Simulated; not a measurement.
# Ga2O3: levels of theory

The task, for Ga2O3: compare levels of theory.

Program: an electronic-structure code. Level of theory: DFT LDA, scalar-relativistic, plane waves, PAW, and further levels as typed in the inputs. These are calculated values, not measurements.

## Step 1: The structure to begin with

It takes space group C2/m (No. 12, monoclinic). The conventional cell has a = 12.214 Å, b = 3.037 Å, c = 5.798 Å, α = 90.00°, β = 103.83°, γ = 90.00°. Ga (site symmetry m) is surrounded by 4 O at 1.83 to 1.86 Å. Around Ga (site symmetry m) lie 6 O at 1.94 to 2.07 Å. Around O (site symmetry m) lie 3 Ga at 1.83 to 1.94 Å. O (site symmetry m) has 4 Ga at 1.86 to 2.07 Å as nearest neighbours.

Structure file:

```
Ga O
1.0
     6.10700   -1.51855    0.00000
     6.10700    1.51855    0.00000
    -1.38599    0.00000    5.63001
Ga O
4 6
Cartesian
  0.0041 0.0000 4.4736
  10.8240 0.0000 1.1564
  7.6096 0.0000 1.7679
  3.2184 0.0000 3.8621
  1.8570 0.0000 0.6182
  8.9710 0.0000 5.0118
  1.3361 0.0000 3.1708
  9.4919 0.0000 2.4592
  5.7013 0.0000 1.4447
  5.1267 0.0000 4.1853
```

The structure rests on an entry of the Crystallography Open Database; cell or positions may have been set otherwise for this series.

## Step 2: Relaxing cell and atoms: Ga2O3, no spin

input.yaml reads:

```yaml
crystal:
  lattice:
    - [6.107, -1.51855, 0.0]
    - [6.107, 1.51855, 0.0]
    - [-1.3859888959, 0.0, 5.630008738]
  atoms:
    - { symbol: Ga, position: [0.0905, 0.0905, 0.7946] }
    - { symbol: Ga, position: [0.9095, 0.9095, 0.2054] }
    - { symbol: Ga, position: [0.65866, 0.65866, 0.31402] }
    - { symbol: Ga, position: [0.34134, 0.34134, 0.68598] }
    - { symbol: O, position: [0.1645, 0.1645, 0.1098] }
    - { symbol: O, position: [0.8355, 0.8355, 0.8902] }
    - { symbol: O, position: [0.1733, 0.1733, 0.5632] }
    - { symbol: O, position: [0.8267, 0.8267, 0.4368] }
    - { symbol: O, position: [0.4959, 0.4959, 0.2566] }
    - { symbol: O, position: [0.5041, 0.5041, 0.7434] }
scf:
  occupations: { method: fixed }
output:
  forces: true
  stress: true
  eigenvalues: true
  write_density: true
  write_potential: true
  elf: true
  volumetric_format: npy
kpoints:
  mp_grid: { grid: [6, 6, 5] }
hamiltonian:
  xc: lda
relax:
  f_tol: 0.003
  max_steps: 80
  cell: { stress_tol: 0.03 }
```

Command:

```bash
> dft run input.yaml --threads 4 --pin off --max-ram 16384MiB --backend cpu --events-out ev --progress --plain --runs-dir out
```

What it wrote:

```text
Warning: RAYON_NUM_THREADS=4 ignored (pool sized by the plan → 4); use --threads N
basis.fft_grid_basis auto: the FFT boxes are laid along the combinations [[1, -1, 0], [0, 1, 0], [0, 0, 1]] of the cell's own vectors, 3.037, 6.293 and 5.798 Å long. The dense box has 24×45×40 points. Along the cell's own vectors, as sized, it would have 45×45×40, 1.88 times as many. Of the 4 symmetry operations that the crystal satisfies within crystal.symmetry.tolerance (time reversal apart; of a slab, those that keep its plane) the dense box along the cell's own vectors carries 4, and the one as laid loses 2 of those. basis.fft_grid_basis: typed keeps the cell's own vectors: state it where this run's energies or levels are differenced outside the engine with another run's, or held beside a run that keeps those vectors. Those combinations have planes normal to reciprocal vector 3, as the cell's own vectors have. Each planar average written beside output.write_density, output.write_potential has a row for each plane of the box: 40. The volumetric files lie along those combinations, not along the cell's own vectors: a cube or XSF file states them, and fields.json those of NumPy files.
Engine: dft, x86_64-unknown-linux-gnu
Pseudopotentials: kind: paw
Pseudopotential: Ga, paw, valence charge 13, recommended cutoff 420 eV (normal), Ga.paw
Pseudopotential: O, paw, valence charge 6, recommended cutoff 420 eV (normal), O.paw
Functional definition: SPW92
  exchange = slater_x
  correlation = pw_c
Crystal: 10 atoms, lattice volume = 104.423 Å³
Basis set: ecut = 420 eV, 2037 PW (Γ), FFT grids on a1−a2, a2, a3
Bands: 54, of which v1, the nominal top of the filled ones, is band 44 counted from 1 (43 counted from 0)
Symmetry: 4 space group operations
Space group: C2/m (ITA 12), of the structure as read, at distance tolerance 4.7e-5 Å
k-points: 55 of 180
Non-local potential: Ga, projectors of the file, l = 0: 2, l = 1: 2, l = 2: 3, l = 3: 1
Non-local potential: O, projectors of the file, l = 0: 2, l = 1: 2, l = 2: 1
PAW form: soft (Blöchl's): semilocal exchange-correlation on the pseudo side does not see the compensation charge
PAW frozen core: Ga, regenerated for the run's functional, and the local potential with it (the file was generated under x = pbe(κ = 0.804, μ = 0.2195149727645171), c = pbe(β = 0.06672455060314922))
PAW frozen core: O, regenerated for the run's functional, and the local potential with it (the file was generated under x = pbe(κ = 0.804, μ = 0.2195149727645171), c = pbe(β = 0.06672455060314922))
PAW one-centre angular grid: Ga, 590 points (default); XC on 64 Gauss nodes
PAW one-centre angular grid: O, 110 points (default); XC on 64 Gauss nodes
Initial density: superposition of atomic densities (neutral atoms: chi_scale 0, normalization atom), corrected by the library's trained network
Initial wavefunctions: pseudopotential atomic-orbital guess
Functional: x = slater, c = lda
SCF iter   1: F=—  HF=-18163.969225 eV  |F-HF|=—  |Δ(HF+E_count)|=         —  Δρ=1.91e-2  dr2=3.17e-1  ethr=1.77e-3  ⟨swp⟩=4.9  Hψ=9409  notcnv=0  defer=438
preconditioner: auto → Resta (q_TF=auto, 2.652 Å⁻¹)  ε∞=4.8  [insulator: Δε(μ)=2.165 eV  Ē_g=17.599 eV  n_scr=34 (ndim 8)  ℏωp=34.1 eV  f_vac=0.014  ε∞_Penn≈4.8]
SCF iter   2: F=—  HF=-18163.877560 eV  |F-HF|=—  |Δ(HF+E_count)|=   9.17e-2  Δρ=4.14e-3  dr2=7.49e-3  ethr=3.60e-4  ⟨swp⟩=2.0  Hψ=4289  notcnv=0  defer=440
SCF iter   3: F=—  HF=-18163.875648 eV  |F-HF|=—  |Δ(HF+E_count)|=   1.91e-3  Δρ=2.02e-3  dr2=2.28e-3  ethr=8.51e-6  ⟨swp⟩=2.4  Hψ=4192  notcnv=0  defer=440
SCF iter   4: F=—  HF=-18163.875089 eV  |F-HF|=—  |Δ(HF+E_count)|=   5.59e-4  Δρ=5.40e-4  dr2=2.07e-4  ethr=2.59e-6  ⟨swp⟩=2.5  Hψ=4751  notcnv=0  defer=440
SCF iter   5: F=—  HF=-18163.874965 eV  |F-HF|=—  |Δ(HF+E_count)|=   1.24e-4  Δρ=1.43e-4  dr2=1.50e-5  ethr=2.36e-7  ⟨swp⟩=2.0  Hψ=4955  notcnv=0  defer=236
SCF iter   6: F=—  HF=-18163.874969 eV  |F-HF|=—  |Δ(HF+E_count)|=   3.84e-6  Δρ=2.41e-5  dr2=4.92e-7  ethr=1.70e-8  ⟨swp⟩=2.7  Hψ=5186  notcnv=0  defer=226
SCF iter   7: F=—  HF=-18163.874969 eV  |F-HF|=—  |Δ(HF+E_count)|=   7.28e-9  Δρ=1.23e-5  dr2=1.31e-7  ethr=1.14e-10  ⟨swp⟩=14.8  Hψ=22243  notcnv=0
SCF iter   8: F=-18163.874969 eV  HF=-18163.874969 eV  |F-HF|=4.90e-9  |Δ(HF+E_count)|=   4.06e-8  Δρ=3.86e-6  dr2=1.17e-8  ethr=1.14e-10  ⟨swp⟩=8.0  Hψ=17768  notcnv=0
SCF 1 converged in 8 iterations: F = -18163.874969 eV  dr2 = 1.17e-8
relax step   1: F+E_penalty+E_count = -18163.87496864 eV  Δ(F+E_penalty+E_count) = +0.000e0 eV  max|allowed force component| = 7.394e-2 eV/Å  Δτ_max = 0.0000 Å  P = -4.051 GPa  Ω = 104.423 Å³  (8 SCF iters, dr2 threshold 1.00e-7 eV, accepted)
[... from here on, the SCF cycles and remarks between the steps are left out ...]
relax step   2: F+E_penalty+E_count = -18163.90599542 eV  Δ(F+E_penalty+E_count) = -3.103e-2 eV  max|allowed force component| = 5.659e-2 eV/Å  Δτ_max = 0.0119 Å  P = -1.602 GPa  Ω = 103.098 Å³  energy of the carried Pulay correction = +8.468e-3 eV  (6 SCF iters, dr2 threshold 1.00e-6 eV, accepted)
relax step   3: F+E_penalty+E_count = -18163.91534716 eV  Δ(F+E_penalty+E_count) = -9.352e-3 eV  max|allowed force component| = 2.175e-2 eV/Å  Δτ_max = 0.0038 Å  P = +0.045 GPa  Ω = 102.294 Å³  energy of the carried Pulay correction = +1.366e-2 eV  (5 SCF iters, dr2 threshold 1.00e-6 eV, accepted)
relax step   4: F+E_penalty+E_count = -18163.91531361 eV  Δ(F+E_penalty+E_count) = +3.355e-5 eV  max|allowed force component| = 1.611e-2 eV/Å  Δτ_max = 0.0015 Å  P = +0.022 GPa  Ω = 102.313 Å³  energy of the carried Pulay correction = +1.353e-2 eV  (5 SCF iters, dr2 threshold 3.88e-8 eV, accepted)
relax step   5: F+E_penalty+E_count = -18163.91536948 eV  Δ(F+E_penalty+E_count) = -5.587e-5 eV  max|allowed force component| = 1.294e-2 eV/Å  Δτ_max = 0.0044 Å  P = -0.007 GPa  Ω = 102.311 Å³  energy of the carried Pulay correction = +1.355e-2 eV  (6 SCF iters, dr2 threshold 1.62e-8 eV, accepted)
relax step   6: F+E_penalty+E_count = -18163.91536004 eV  Δ(F+E_penalty+E_count) = +9.431e-6 eV  max|allowed force component| = 1.126e-3 eV/Å  Δτ_max = 0.0012 Å  P = +0.002 GPa  Ω = 102.317 Å³  energy of the carried Pulay correction = +1.351e-2 eV  (5 SCF iters, dr2 threshold 1.05e-8 eV, accepted)
relax step   7: F+E_penalty+E_count = -18163.90291929 eV  Δ(F+E_penalty+E_count) = +1.244e-2 eV  max|allowed force component| = 9.397e-4 eV/Å  Δτ_max = 0.0000 Å  P = -0.188 GPa  Ω = 102.317 Å³  stress off target by 2.00e-1 GPa  SCF on the basis re-selected at this cell (its energy is not comparable with the rows above)  (7 SCF iters)
relax step   8: F+E_penalty+E_count = -18163.90359794 eV  Δ(F+E_penalty+E_count) = -6.787e-4 eV  max|allowed force component| = 2.282e-4 eV/Å  Δτ_max = 0.0013 Å  P = -0.008 GPa  Ω = 102.220 Å³  energy of the carried Pulay correction = +6.193e-4 eV  (4 SCF iters, dr2 threshold 9.96e-8 eV, accepted)
relax step   9: F+E_penalty+E_count = -18163.90295515 eV  Δ(F+E_penalty+E_count) = +6.428e-4 eV  max|allowed force component| = 3.233e-4 eV/Å  Δτ_max = 0.0000 Å  P = -0.013 GPa  Ω = 102.220 Å³  stress off target by 1.73e-2 GPa  SCF on the basis re-selected at this cell (its energy is not comparable with the rows above)  (6 SCF iters)
basis re-selected at this cell: Δ(F+E_penalty+E_count) = +6.428e-4 eV, ΔP = -0.005 GPa vs the last step (what re-selecting the basis moved, of the pressure what is left beyond the Pulay correction that the steps carried, after the strain that the cell walked since its last selection, with what the two solves' SCF thresholds leave and, on support functions, any second-order correction that the steps lacked; it is no measure of the basis error at this ecutwfc). This SCF's stress stands 1.73e-2 GPa from its target on what of the cell is left free (relax.cell.stress_tol is 3.00e-2 GPa) and its largest allowed force component is 3.23e-4 eV/Å (relax.f_tol is 3.00e-3 eV/Å): within both
SCF converged after 6 iterations
Free energy (F): -18163.902955 eV
Harris-Foulkes:  -18163.902955 eV  (|F-HF|=3.64e-12)
Internal energy: -18163.902955 eV  (E = F + TS)
E sigma→0 (E₀):  -18163.902955 eV
Fermi energy:    8.130980 eV
--- Per-component energies (eV) ---
  E_band       = -100.574467
  E_kinetic    = 1518.116744
  E_local      = -9009.997870  (includes V_loc(G=0)·N_el)
  E_nonlocal   = 2040.474476
  E_hartree    = 4039.578108
  E_xc         = -705.097808
  E_vxc        = -788.625273  (∫ρ·V_xc dr)
  E_paw        = -8572.146458  (= ΣΔE_a)
  E_vpaw       = -1939.713240  (= ΣTr[D̂ρ^β])
  E_aug_tail   = 0.014608  (compensation charges beyond the density's cutoff)
  E_ewald      = -7482.340203
  E_core_change = 7.495449  (= ΣΔE_core)
  E_smearing   = -0.000000  (= −TS)
  E_closure    = -0.000000  (closes the sum)
  Σ components = -18163.902955   (vs F -18163.902955, Δ=0.00e0)
--- Forces (eV/Å), atoms counted from 1 ---
  atom   1  Ga     0.00032335     0.00000000     0.00020817
  atom   2  Ga    -0.00032335    -0.00000000    -0.00020817
  atom   3  Ga     0.00004570     0.00000000    -0.00008167
  atom   4  Ga    -0.00004570    -0.00000000     0.00008167
  atom   5  O      0.00018589    -0.00000000    -0.00013436
  atom   6  O     -0.00018589     0.00000000     0.00013436
  atom   7  O     -0.00019682     0.00000000    -0.00001483
  atom   8  O      0.00019682    -0.00000000     0.00001483
  atom   9  O      0.00005631     0.00000000    -0.00012057
  atom  10  O     -0.00005631    -0.00000000     0.00012057
  max |Σ_I F_I| component: 0.00e0 eV/Å
--- Stress (GPa, compression-positive) ---
       -0.011718       0.000000       0.000136
        0.000000      -0.008802      -0.000000
        0.000136      -0.000000      -0.017337
  P = ⅓ Tr σ = -0.0126 GPa (-0.126 kbar)
--- Band table (eV; the first three rows and the last of 55) ---
  k-point 0: bands = ["-10.7635", "-9.4832", "-9.4694", "-9.3671", "-8.8378", "-8.8377", "-4.8925", "-4.8546", "-4.8486", "-4.8031", "-4.6586", "-4.6439", "-4.6432", "-4.6282", "-4.5745", "-4.4375", "-4.4259", "-4.4246", "-4.3780", "-4.3598", "-4.3384", "-4.3378", "-4.2763", "-4.1804", "-4.0072", "-3.9702", "0.9221", "2.0306", "3.2959", "3.8068", "4.4811", "5.3973", "5.4518", "5.8514", "6.0959", "6.2123", "6.4311", "6.5102", "7.1634", "7.4528", "7.4583", "7.6380", "7.8499", "8.1310", "10.6475", "13.8364", "14.7954", "14.9573", "15.8674", "16.8831", "17.5374", "17.5375", "19.2858", "20.4289"]
[... 3 lines left out ...]
--- Relaxed structure (7 steps of the walk, 7 accepted, 2 SCFs on fresh bases) ---
  F+E_penalty+E_count = -18163.90295515 eV   max|allowed force component| = 3.233e-4 eV/Å   (the final SCF, on the basis selected at the relaxed cell)
  cell:  # Å, volume = 102.2204 Å³
    - [6.067101727629892, -1.507958196363048, 0.005533830373015784]
    - [6.067101727629892, 1.507958196363048, 0.005533830373015793]
    - [-1.3718323418103893, 1.492076849125931e-17, 5.585210626388456]
  atoms:
    - { symbol: Ga, position: [0.09069542739330712, 0.09069542739330713, 0.7950596723321774] }
    - { symbol: Ga, position: [0.909304572606693, 0.909304572606693, 0.20494032766782258] }
    - { symbol: Ga, position: [0.6588879444664272, 0.6588879444664272, 0.3142990127180571] }
    - { symbol: Ga, position: [0.341112055533573, 0.341112055533573, 0.6857009872819427] }
    - { symbol: O, position: [0.16568795803892786, 0.16568795803892786, 0.10935439983135092] }
    - { symbol: O, position: [0.8343120419610723, 0.8343120419610723, 0.890645600168649] }
    - { symbol: O, position: [0.17307735991613893, 0.17307735991613893, 0.5621954112746508] }
    - { symbol: O, position: [0.826922640083861, 0.826922640083861, 0.4378045887253494] }
    - { symbol: O, position: [0.4964237513523828, 0.4964237513523828, 0.2557911675024178] }
    - { symbol: O, position: [0.5035762486476173, 0.5035762486476173, 0.744208832497582] }
```

Run time: 37 s. Hardware: 4 threads of Intel Xeon Platinum 8375C at 2.90GHz (Ice Lake), shared host; peak memory 0.64 GiB.

Step by step:

```csv
step,E - E(step 1) (eV/cell),largest force component (eV/Å),pressure (GPa),volume (Å³)
1,0.0000,0.0739,-4.05,104.42
2,-0.0310,0.0566,-1.60,103.10
3,-0.0404,0.0217,0.05,102.29
4,-0.0403,0.0161,0.02,102.31
5,-0.0404,0.0129,-0.01,102.31
6,-0.0404,0.0011,0.00,102.32
7,-0.0279,0.0009,-0.19,102.32
8,-0.0286,0.0002,-0.01,102.22
9,-0.0280,0.0003,-0.01,102.22
```

Step 1 is the start. Steps 7, 9 each repeat the geometry before them on a plane-wave basis chosen anew, so the energy can jump there without any move.

Lengths and angles in the start's conventional setting:

|  | before | after | change |
| --- | --- | --- | --- |
| a (Å) | 12.214 | 12.134 | -0.7 % |
| b (Å) | 3.037 | 3.016 | -0.7 % |
| c (Å) | 5.798 | 5.751 | -0.8 % |
| β (°) | 103.83 | 103.75 | -0.1 % |
| volume (Å³/atom) | 10.44 | 10.22 | -2.1 % |
| shortest distance (Å) | 1.832 | 1.820 | -0.7 % |
| space group (0.01 Å) | C2/m | C2/m | same |

Forces and stress were held to the start's 4 operations: a distortion of lower symmetry was not tested.

Axes a, b and c in the maps are those of this run's conventional cell (a, b, c = 12.134, 3.016, 5.751 Å).

Density in a lattice plane of the grid's cell (edges 12.13 and 5.75 Å, at 0.500 of the third edge), which holds Ga and O.

Values in e/Å³, 6 rows by 12 columns:
```
 2.85  0.39  0.05  0.32  5.16  0.21  0.14 24.21  0.43  0.07  0.43  0.26
 4.13  0.19  0.05  0.08  0.20  0.08  0.16  0.90  1.80  0.57 40.21  0.60
 0.10  0.07  0.24  0.30  5.01  0.24  0.04  0.24  5.01  0.30  0.24  0.07
 4.13  0.60 40.21  0.57  1.80  0.90  0.16  0.08  0.20  0.08  0.05  0.19
 2.85  0.26  0.43  0.07  0.43 24.21  0.14  0.21  5.16  0.32  0.05  0.39
 0.08  0.07  0.05  0.09  1.72  0.38  0.04  0.38  1.72  0.09  0.05  0.07
```
Columns run along the first of these edges and rows up along the second, over one cell in 12 and 6 even steps from the bottom left corner. Atoms in the plane (fractional): Ga at (0.59, 0.80), Ga at (0.41, 0.20), Ga at (0.16, 0.31), Ga at (0.84, 0.69), O at (0.67, 0.11), O at (0.33, 0.89), O at (0.67, 0.56), O at (0.33, 0.44), O at (1.00, 0.26), O at (0.00, 0.74).

ELF in the same plane.

Ten even steps from ' ' (0.02) to '@' (0.86):
```
%%##--      ##@@--@@**    ::....::..      ..  --
##%%**..    **@@@@%%::  ......  ....  ......::@@
**@@==        ::::      ....  ::##%%--..    --@@
@@++          ..++++..    ..::@@++%%++..  ..::%%
        ....--@@##@@==      ==@@##@@--....      
@@%%::..  ..++%%++@@::..    ..++++..          ++
**@@--    ..--%%##::  ....      ::::        ==@@
##@@::......  ....  ......  ::%%@@@@**    ..**%%
%%--  ..      ..::....::    **@@--@@##      --##
            ..%%@@%%==..  ..==%%@@%%..          
```
Columns run along the first of these edges and rows up along the second, over one cell in 24 and 10 even steps from the bottom left corner. Atoms in the plane (fractional): Ga at (0.59, 0.80), Ga at (0.41, 0.20), Ga at (0.16, 0.31), Ga at (0.84, 0.69), O at (0.67, 0.11), O at (0.33, 0.89), O at (0.67, 0.56), O at (0.33, 0.44), O at (1.00, 0.26), O at (0.00, 0.74).

Both are smooth fields of the valence electrons: close to the nuclei they are not physical.

Outside the cores ELF peaks at 0.87 beside O, off the lines to its neighbours, 0.5 Å from O; 0.85 in the shell around O, 0.6 Å from O; 0.85 on the O–Ga line, 0.7 Å from O.

[end of part 1 of 4]
